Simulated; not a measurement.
# ReP3: from a guess to a relaxed structure, part 2 of 3

Aim: relax a trial structure of ReP3 and see where it ends.

DFT PBE, scalar-relativistic, plane waves, PAW. The steps go on from the part before.

### 4 Coarse relaxation, continued

The end of the coarse run is made exact in the group found at a tolerance of 0.06 Å and reduced to its primitive cell.

input.yaml reads:

```yaml
crystal:
  lattice:
    - [3.0905444573, 0.0, 0.0]
    - [-1.5452722287, 2.6764900116, 0.0]
    - [0.0, 0.0, 6.8647306132]
  atoms:
    - { symbol: Re, position: [0.6666666667, 0.3333333333, 0.0] }
    - { symbol: P, position: [0.6666666667, 0.3333333333, 0.5] }
    - { symbol: P, position: [0.3333333333, 0.6666666667, 0.2489917876] }
    - { symbol: P, position: [0.3333333333, 0.6666666667, 0.7510082124] }
basis:
  ecutwfc: 420
kpoints:
  mp_grid: { grid: [6, 6, 4] }
hamiltonian:
  xc: pbe
scf:
  occupations: { method: gaussian, width: 0.1 }
  lower_state_search: "off"
output:
  forces: true
  stress: true
  eigenvalues: true
relax:
  adjacent_minimum: "off"
  f_tol: 0.04
  max_steps: 70
  cell: { stress_tol: 0.4 }
```

Launch:

```
dft run input.yaml --threads 1 --pin off --max-ram 2560MiB --backend cpu --events-out ev --progress --plain --runs-dir out
```

What it wrote:

```text
Warning: RAYON_NUM_THREADS=1 ignored (pool sized by the plan → 1); use --threads N
Engine: dft, aarch64-unknown-linux-gnu
Pseudopotentials: kind: paw
Pseudopotential: Re, paw, valence charge 15, recommended cutoff 420 eV (normal), Re.paw
Pseudopotential: P, paw, valence charge 5, recommended cutoff 420 eV (normal), P.paw
Functional definition: PBE
  parameter kappa = 0.804
  parameter beta = 0.06672455060314922
  exchange = pbe_x(kappa = kappa, mu = beta*pi^2/3)
  correlation = pbe_c(beta = beta)
Crystal: 4 atoms, lattice volume = 56.784 Å³
Basis set: ecut = 420 eV, 1115 PW (Γ), exchange–correlation on 48×48×96 points (8 copies of the dense FFT grid, shifted against one another)
Bands: 19, of which v1, the nominal top of the filled ones, is band 15 counted from 1 (14 counted from 0)
Symmetry: 12 space group operations
Space group: P-6m2 (ITA 187), of the structure as read, at distance tolerance 3.8e-5 Å
k-points: 21 of 144 (time reversal used)
Non-local potential: Re, projectors of the file, l = 0: 3, l = 1: 2, l = 2: 2, l = 3: 1
Non-local potential: P, projectors of the file, l = 0: 2, l = 1: 2, l = 2: 2
PAW form: soft (Blöchl's): semilocal exchange-correlation on the pseudo side does not see the compensation charge
PAW one-centre angular grid: Re, 590 points (default); XC on 64 Gauss nodes
PAW one-centre angular grid: P, 110 points (default); XC on 64 Gauss nodes
Initial density: superposition of atomic densities (neutral atoms: chi_scale 0, normalization atom), corrected by the library's trained network
Initial wavefunctions: pseudopotential atomic-orbital guess
Functional: x = pbe(κ = 0.804, μ = 0.2195149727645171), c = pbe(β = 0.06672455060314922)
SCF iter   1: F=—  HF=-13134.502346 eV  |F-HF|=—  |Δ(HF+E_count)|=         —  Δρ=8.08e-3  dr2=3.96e-2  ethr=1.77e-3  ⟨swp⟩=5.4  Hψ=2032  notcnv=0
preconditioner: auto → Kerker (q_TF=auto, 2.453 Å⁻¹)  [metal: Δε(μ)=0.037 eV  Ē_g=7.846 eV  σ=0.100 eV  W_gap=0.20  n_scr=10 (ndim 8)  ℏωp=23.1 eV  f_vac=0.000  D(μ)=3.02/eV (n_scr^D=36)]
SCF iter   2: F=—  HF=-13134.503277 eV  |F-HF|=—  |Δ(HF+E_count)|=   9.32e-4  Δρ=4.62e-3  dr2=1.31e-2  ethr=1.32e-4  ⟨swp⟩=1.0  Hψ=567  notcnv=0
SCF iter   3: F=—  HF=-13134.503525 eV  |F-HF|=—  |Δ(HF+E_count)|=   2.47e-4  Δρ=4.43e-4  dr2=1.74e-4  ethr=4.37e-5  ⟨swp⟩=2.0  Hψ=526  notcnv=0
SCF iter   4: F=—  HF=-13134.503512 eV  |F-HF|=—  |Δ(HF+E_count)|=   1.33e-5  Δρ=1.34e-4  dr2=1.00e-5  ethr=5.79e-7  ⟨swp⟩=2.5  Hψ=626  notcnv=0
SCF iter   5: F=—  HF=-13134.503517 eV  |F-HF|=—  |Δ(HF+E_count)|=   5.51e-6  Δρ=2.50e-5  dr2=4.68e-7  ethr=3.34e-8  ⟨swp⟩=2.3  Hψ=620  notcnv=0
SCF iter   6: F=-13134.503517 eV  HF=-13134.503517 eV  |F-HF|=1.06e-9  |Δ(HF+E_count)|=   1.65e-8  Δρ=5.66e-6  dr2=1.81e-8  ethr=3.33e-10  ⟨swp⟩=5.5  Hψ=1758  notcnv=0
SCF 1 converged in 6 iterations: F = -13134.503517 eV  dr2 = 1.81e-8
relax step   1: F+E_penalty+E_count = -13134.50351711 eV  Δ(F+E_penalty+E_count) = +0.000e0 eV  max|allowed force component| = 3.493e-1 eV/Å  Δτ_max = 0.0000 Å  P = -0.250 GPa  Ω = 56.784 Å³  (6 SCF iters, dr2 threshold 1.00e-7 eV, accepted)
Crystal: 4 atoms, lattice volume = 57.990 Å³
Basis set: ecut = 420 eV, 1151 PW (Γ), exchange–correlation on 48×48×96 points (8 copies of the dense FFT grid, shifted against one another)
Initial density: handed on by an earlier stage of this run
Initial wavefunctions: those handed on with the density
iter 1 solved again at ethr=1.30e-4 eV; its pass at ethr=3.10e-3 eV (dr2=3.91e-2 eV) is discarded
SCF iter   1: F=—  HF=-13134.561794 eV  |F-HF|=—  |Δ(HF+E_count)|=         —  Δρ=8.25e-3  dr2=3.85e-2  ethr=1.30e-4  ⟨swp⟩=1.0  Hψ=2521  notcnv=0
preconditioner: auto → none  [insulator: Δε(μ)=0.137 eV  Ē_g=7.813 eV  σ=0.100 eV  W_gap=0.66  n_scr=10 (ndim 8)  ℏωp=22.9 eV  f_vac=0.000  D(μ)=1.90/eV (n_scr^D=10)  ε∞_Penn≈9.6]
SCF iter   2: F=—  HF=-13134.555380 eV  |F-HF|=—  |Δ(HF+E_count)|=   6.41e-3  Δρ=3.14e-3  dr2=3.40e-3  ethr=1.28e-4  ⟨swp⟩=1.9  Hψ=562  notcnv=0
SCF iter   3: F=—  HF=-13134.554972 eV  |F-HF|=—  |Δ(HF+E_count)|=   4.08e-4  Δρ=6.91e-4  dr2=1.88e-4  ethr=1.13e-5  ⟨swp⟩=2.3  Hψ=599  notcnv=0
SCF iter   4: F=—  HF=-13134.554965 eV  |F-HF|=—  |Δ(HF+E_count)|=   6.68e-6  Δρ=1.33e-4  dr2=9.52e-6  ethr=6.28e-7  ⟨swp⟩=2.1  Hψ=556  notcnv=0
iter 5 did not close the SCF: its close was put off for the readings that it lacked (scf_convergence_deferred on its scf_iter line)
SCF iter   5: F=-13134.554965 eV  HF=-13134.554965 eV  |F-HF|=5.23e-8  |Δ(HF+E_count)|=   7.14e-8  Δρ=2.82e-5  dr2=2.47e-7  ethr=3.17e-8  ⟨swp⟩=2.0  Hψ=575  notcnv=0
SCF iter   6: F=-13134.554965 eV  HF=-13134.554965 eV  |F-HF|=3.25e-9  |Δ(HF+E_count)|=   2.16e-8  Δρ=6.27e-6  dr2=9.59e-9  ethr=8.24e-10  ⟨swp⟩=2.5  Hψ=1472  notcnv=0
SCF 2 converged in 6 iterations: F = -13134.554965 eV  dr2 = 9.59e-9
relax step   2: F+E_penalty+E_count = -13134.55496527 eV  Δ(F+E_penalty+E_count) = -5.145e-2 eV  max|allowed force component| = 1.894e-1 eV/Å  Δτ_max = 0.0166 Å  P = -0.233 GPa  Ω = 57.990 Å³  energy of the carried Pulay correction = -4.450e-4 eV  (6 SCF iters, dr2 threshold 4.00e-7 eV, accepted)
Crystal: 4 atoms, lattice volume = 57.643 Å³
iter 1 solved again at ethr=9.00e-6 eV; its pass at ethr=3.10e-3 eV (dr2=2.70e-3 eV) is discarded
SCF iter   1: F=—  HF=-13134.561426 eV  |F-HF|=—  |Δ(HF+E_count)|=         —  Δρ=1.61e-3  dr2=3.22e-3  ethr=9.00e-6  ⟨swp⟩=1.9  Hψ=2359  notcnv=0
preconditioner: auto → Kerker (q_TF=auto, 2.447 Å⁻¹)  [metal: Δε(μ)=0.064 eV  Ē_g=7.828 eV  σ=0.100 eV  W_gap=0.33  n_scr=10 (ndim 8)  ℏωp=22.9 eV  f_vac=0.000  D(μ)=1.81/eV (n_scr^D=10)]
SCF iter   2: F=—  HF=-13134.561094 eV  |F-HF|=—  |Δ(HF+E_count)|=   3.32e-4  Δρ=7.25e-4  dr2=2.60e-4  ethr=9.00e-6  ⟨swp⟩=2.0  Hψ=465  notcnv=0
SCF iter   3: F=—  HF=-13134.561063 eV  |F-HF|=—  |Δ(HF+E_count)|=   3.04e-5  Δρ=3.42e-4  dr2=8.25e-5  ethr=8.66e-7  ⟨swp⟩=1.0  Hψ=405  notcnv=0
SCF iter   4: F=—  HF=-13134.561053 eV  |F-HF|=—  |Δ(HF+E_count)|=   1.03e-5  Δρ=4.23e-5  dr2=8.92e-7  ethr=2.75e-7  ⟨swp⟩=2.5  Hψ=596  notcnv=0
SCF iter   5: F=-13134.561053 eV  HF=-13134.561053 eV  |F-HF|=1.03e-7  |Δ(HF+E_count)|=   2.95e-8  Δρ=1.11e-5  dr2=1.36e-7  ethr=1.33e-9  ⟨swp⟩=5.1  Hψ=1774  notcnv=0
SCF 3 converged in 5 iterations: F = -13134.561053 eV  dr2 = 1.36e-7
relax step   3: F+E_penalty+E_count = -13134.56105279 eV  Δ(F+E_penalty+E_count) = -6.088e-3 eV  max|allowed force component| = 1.227e-2 eV/Å  Δτ_max = 0.0077 Å  P = +0.507 GPa  Ω = 57.643 Å³  energy of the carried Pulay correction = -3.179e-4 eV  (5 SCF iters, dr2 threshold 4.00e-7 eV, accepted)
Crystal: 4 atoms, lattice volume = 57.833 Å³
Basis set: ecut = 420 eV, 1127 PW (Γ), exchange–correlation on 48×48×96 points (8 copies of the dense FFT grid, shifted against one another)
iter 1 solved again at ethr=5.00e-7 eV; its pass at ethr=3.10e-3 eV (dr2=1.50e-4 eV) is discarded
SCF iter   1: F=—  HF=-13134.561443 eV  |F-HF|=—  |Δ(HF+E_count)|=         —  Δρ=2.82e-4  dr2=1.51e-4  ethr=5.00e-7  ⟨swp⟩=2.0  Hψ=2273  notcnv=0
preconditioner: auto → Kerker (q_TF=auto, 2.446 Å⁻¹)  [metal: Δε(μ)=0.143 eV  Ē_g=7.817 eV  σ=0.100 eV  W_gap=0.49  n_scr=10 (ndim 8)  ℏωp=22.9 eV  f_vac=0.000  D(μ)=1.76/eV (n_scr^D=10)]
SCF iter   2: F=—  HF=-13134.561434 eV  |F-HF|=—  |Δ(HF+E_count)|=   9.41e-6  Δρ=1.45e-4  dr2=2.36e-5  ethr=5.00e-7  ⟨swp⟩=1.2  Hψ=404  notcnv=0
SCF iter   3: F=—  HF=-13134.561431 eV  |F-HF|=—  |Δ(HF+E_count)|=   3.35e-6  Δρ=6.69e-5  dr2=9.89e-6  ethr=7.87e-8  ⟨swp⟩=1.6  Hψ=489  notcnv=0
SCF iter   4: F=-13134.561429 eV  HF=-13134.561429 eV  |F-HF|=6.91e-8  |Δ(HF+E_count)|=   1.27e-6  Δρ=1.96e-5  dr2=2.49e-7  ethr=1.33e-9  ⟨swp⟩=4.0  Hψ=1632  notcnv=0
SCF 4 converged in 4 iterations: F = -13134.561429 eV  dr2 = 2.49e-7
relax step   4: F+E_penalty+E_count = -13134.56142934 eV  Δ(F+E_penalty+E_count) = -3.765e-4 eV  max|allowed force component| = 2.598e-2 eV/Å  Δτ_max = 0.0013 Å  P = +0.085 GPa  Ω = 57.833 Å³  energy of the carried Pulay correction = -3.874e-4 eV  (4 SCF iters, dr2 threshold 4.00e-7 eV, accepted)
Basis set: ecut = 420 eV, 1127 PW (Γ), exchange–correlation on 48×48×90 points (8 copies of the dense FFT grid, shifted against one another)
Initial wavefunctions: pseudopotential atomic-orbital guess (no wavefunctions were taken with the density)
iter 1 solved again at ethr=3.05e-8 eV; its pass at ethr=3.10e-3 eV (dr2=9.16e-6 eV) is discarded
SCF iter   1: F=—  HF=-13134.562133 eV  |F-HF|=—  |Δ(HF+E_count)|=         —  Δρ=9.97e-5  dr2=8.59e-7  ethr=3.05e-8  ⟨swp⟩=3.5  Hψ=3250  notcnv=0
preconditioner: auto → Kerker (q_TF=auto, 2.446 Å⁻¹)  [metal: Δε(μ)=0.141 eV  Ē_g=7.817 eV  σ=0.100 eV  W_gap=0.49  n_scr=10 (ndim 8)  ℏωp=22.9 eV  f_vac=0.000  D(μ)=1.76/eV (n_scr^D=10)]
SCF iter   2: F=—  HF=-13134.562147 eV  |F-HF|=—  |Δ(HF+E_count)|=   1.43e-5  Δρ=5.18e-5  dr2=3.02e-7  ethr=2.86e-9  ⟨swp⟩=1.1  Hψ=424  notcnv=0
SCF iter   3: F=—  HF=-13134.562147 eV  |F-HF|=—  |Δ(HF+E_count)|=   5.99e-7  Δρ=5.12e-6  dr2=2.22e-8  ethr=1.01e-9  ⟨swp⟩=3.0  Hψ=721  notcnv=0
SCF iter   4: F=—  HF=-13134.562147 eV  |F-HF|=—  |Δ(HF+E_count)|=   1.19e-9  Δρ=2.67e-6  dr2=1.54e-8  ethr=7.39e-11  ⟨swp⟩=2.2  Hψ=587  notcnv=0
SCF iter   5: F=-13134.562147 eV  HF=-13134.562147 eV  |F-HF|=8.55e-11  |Δ(HF+E_count)|=   1.38e-9  Δρ=7.82e-7  dr2=3.34e-10  ethr=8.53e-12  ⟨swp⟩=3.0  Hψ=1432  notcnv=0
SCF 5 converged in 5 iterations: F = -13134.562147 eV  dr2 = 3.34e-10
relax step   5: F+E_penalty+E_count = -13134.56214746 eV  Δ(F+E_penalty+E_count) = -7.181e-4 eV  max|allowed force component| = 2.601e-2 eV/Å  Δτ_max = 0.0000 Å  P = +0.102 GPa  Ω = 57.833 Å³  stress off target by 1.18e-1 GPa  SCF on the basis re-selected at this cell (its energy is not comparable with the rows above)  (5 SCF iters)
basis re-selected at this cell: Δ(F+E_penalty+E_count) = -7.181e-4 eV, ΔP = +0.017 GPa vs the last step (what re-selecting the basis moved, of the pressure what is left beyond the Pulay correction that the steps carried, after the strain that the cell walked since its last selection, with what the two solves' SCF thresholds leave and, on support functions, any second-order correction that the steps lacked; it is no measure of the basis error at this ecutwfc). The dense FFT grid was sized anew with the basis: this SCF ran on 24×24×45 points, the steps before it on 24×24×48, so part of this shift can come from that change (see relax.cell in the input reference). This SCF's stress stands 1.18e-1 GPa from its target on what of the cell is left free (relax.cell.stress_tol is 4.00e-1 GPa) and its largest allowed force component is 2.60e-2 eV/Å (relax.f_tol is 4.00e-2 eV/Å): within both
SCF converged after 5 iterations
Free energy (F): -13134.562147 eV
Harris-Foulkes:  -13134.562147 eV  (|F-HF|=8.55e-11)
Internal energy: -13134.553347 eV  (E = F + TS)
E sigma→0 (E₀):  -13134.557747 eV
Entropy (-TS):   -0.008801 eV (-2.200 meV/atom)
Fermi energy:    14.675758 eV
--- Per-component energies (eV) ---
  E_band       = -103.948072
  E_kinetic    = 756.823024
  E_local      = -1718.445861  (includes V_loc(G=0)·N_el)
  E_nonlocal   = 149.780956
  E_hartree    = 681.402630
  E_xc         = -590.306359
  E_vxc        = -489.301584  (∫ρ·V_xc dr)
  E_paw        = -10366.914263  (= ΣΔE_a)
  E_vpaw       = -165.610362  (= ΣTr[D̂ρ^β])
  E_aug_tail   = -0.000063  (compensation charges beyond the density's cutoff)
  E_ewald      = -2046.893411
  E_smearing   = -0.008801  (= −TS)
  E_closure    = -0.000000  (closes the sum)
  Σ components = -13134.562147   (vs F -13134.562147, Δ=0.00e0)
--- Forces (eV/Å), atoms counted from 1 ---
  atom   1  Re    -0.00000000    -0.00000000     0.00000000
  atom   2  P     -0.00000000    -0.00000000    -0.00000000
  atom   3  P     -0.00000000    -0.00000000    -0.02600840
  atom   4  P     -0.00000000    -0.00000000     0.02600840
  max |Σ_I F_I| component: 1.94e-16 eV/Å
--- Stress (GPa, compression-positive) ---
        0.093476      -0.000000      -0.000000
       -0.000000       0.093476       0.000000
       -0.000000       0.000000       0.117680
  P = ⅓ Tr σ = 0.1015 GPa (1.015 kbar)
--- Band table (eV; the first three rows and the last of 21) ---
  k-point 0: bands = ["-65.6130", "-27.6163", "-27.4335", "-27.4335", "-1.3001", "1.8065", "3.4010", "10.2931", "11.1363", "11.4740", "11.4740", "12.6551", "12.6551", "14.8570", "14.8570", "15.8393", "17.4848", "17.4848", "18.4727"]
  k-point 1: bands = ["-65.6130", "-27.6163", "-27.4335", "-27.4335", "-1.1359", "1.0173", "4.5532", "8.6212", "11.4946", "11.4946", "12.3508", "12.5392", "12.5392", "15.1767", "15.1767", "16.2631", "17.3808", "17.3808", "18.1853"]
  k-point 2: bands = ["-65.6130", "-27.6163", "-27.4334", "-27.4334", "-0.8939", "0.4172", "6.1888", "6.8214", "11.5176", "11.5176", "12.4352", "12.4352", "12.9216", "15.5457", "15.5457", "16.9073", "17.4665", "17.4665", "17.5943"]
  k-point 20: bands = ["-65.6005", "-27.6102", "-27.5937", "-27.5729", "3.4089", "3.9483", "4.1947", "7.2643", "7.3591", "8.6575", "9.4463", "10.5763", "11.1818", "13.3510", "13.5071", "14.8716", "15.3557", "17.3707", "17.6849"]
--- Relaxed structure (4 steps of the walk, 4 accepted, 1 SCFs on fresh bases) ---
  F+E_penalty+E_count = -13134.56214746 eV   max|allowed force component| = 2.601e-2 eV/Å   (the final SCF, on the basis selected at the relaxed cell)
  cell:  # Å, volume = 57.8327 Å³
    - [3.16949267143895, 2.9604908987197044e-11, 0.0]
    - [-1.5847463357451137, 2.7448611705599335, 0.0]
    - [0.0, 0.0, 6.647572907168172]
  atoms:
    - { symbol: Re, position: [0.6666666666666665, 0.33333333333333326, 3.158761016494143e-20] }
    - { symbol: P, position: [0.6666666666666665, 0.33333333333333326, 0.5000000000000001] }
    - { symbol: P, position: [0.33333333333333337, 0.6666666666666667, 0.2452552167645964] }
    - { symbol: P, position: [0.33333333333333337, 0.6666666666666667, 0.754744783235404] }
```

It took 13 s on 1 thread of Arm Neoverse V1, shared host; peak memory 0.33 GiB.

Relaxation path:

| step | energy from step 1 (eV/cell) | largest force component (eV/Å) | pressure (GPa) | volume (Å³) |
| --- | --- | --- | --- | --- |
| 1 | 0.0000 | 0.3493 | -0.25 | 56.78 |
| 2 | -0.0514 | 0.1894 | -0.23 | 57.99 |
| 3 | -0.0575 | 0.0123 | 0.51 | 57.64 |
| 4 | -0.0579 | 0.0260 | 0.08 | 57.83 |
| 5 | -0.0586 | 0.0260 | 0.10 | 57.83 |

Step 1 is the start. Step 5 repeats the geometry before it on a plane-wave basis chosen anew for that cell, so its energy need not be comparable with the rows above.

|  | before | after | change |
| --- | --- | --- | --- |
| a (Å) | 3.091 | 3.169 | +2.6 % |
| b (Å) | 3.091 | 3.169 | +2.6 % |
| c (Å) | 6.865 | 6.648 | -3.2 % |
| volume (Å³/atom) | 14.20 | 14.46 | +1.8 % |
| shortest distance (Å) | 2.471 | 2.451 | -0.8 % |
| space group (0.01 Å) | P-6m2 | P-6m2 | same |

The run keeps the 12 symmetry operations of the start, so it could not have lowered the symmetry.

### 5 Spin check on a coarse mesh

input.yaml reads:

```yaml
crystal:
  lattice:
    - [3.1694926714, 0.0, 0.0]
    - [-1.5847463357, 2.7448611706, 0.0]
    - [0.0, 0.0, 6.6475729072]
  atoms:
    - { symbol: Re, position: [0.6666666667, 0.3333333333, 0.0], spin: 1.0 }
    - { symbol: P, position: [0.6666666667, 0.3333333333, 0.5] }
    - { symbol: P, position: [0.3333333333, 0.6666666667, 0.2452552168] }
    - { symbol: P, position: [0.3333333333, 0.6666666667, 0.7547447832] }
basis:
  ecutwfc: 420
kpoints:
  mp_grid: { grid: [6, 6, 4] }
hamiltonian:
  xc: pbe
scf:
  occupations: { method: gaussian, width: 0.1 }
  lower_state_search: "off"
output:
  forces: true
  stress: true
  eigenvalues: true
  populations: true
magnetization:
  spin_polarized: true
```

Launch:

```
dft run input.yaml --threads 1 --pin off --max-ram 2560MiB --backend cpu --events-out ev --progress --plain --runs-dir out
```

What it wrote, cut to the lines that bear on the results:

```text
[...]
SCF converged after 15 iterations
Magnetization: 0.0000 μB (15.0000 up, 15.0000 down)
Absolute magnetization: 0.0000 μB (∫|ρ↑−ρ↓|, with the PAW one-centre terms)
Spin contamination: 0.0000 ħ² per cell (⟨S²⟩ above its minimum at these occupations)
[...]
  k-point 0 ↑: bands = ["-65.6130", "-27.6163", "-27.4335", "-27.4335", "-1.3001", "1.8065", "3.4010", "10.2930", "11.1363", "11.4740", "11.4740", "12.6551", "12.6551", "14.8570", "14.8570", "15.8393", "17.4848", "17.4848", "18.4727", "18.4727"]
[...]
--- Löwdin populations: 4 sites ---
  site symbol       q [e]    m [muB]
     0     Re     14.7733     0.0000
     1      P      4.8943     0.0000
     2      P      4.9584    -0.0000
     3      P      4.9584    -0.0000
  spilling = 0.013852 (of n_electrons = 30.000000)
```

It took 9.3 s on 1 thread of Arm Neoverse V1, shared host; peak memory 0.34 GiB.

Per atom:

```tsv
atom	Löwdin electrons
Re1	14.77
P2	4.89
P3	4.96
P4	4.96
```

The Löwdin counts miss 0.42 of the 30 electrons, which the atomic orbitals do not span, so they are no charges.

The same cell is solved with trial moments on Re. The largest site moment that stays is 0.00 μB and the cell's total 0.00 μB. The workflow keeps spin only above 0.25 μB on a site, so the next run goes without spin.

(Part 2 of 3 ends here.)
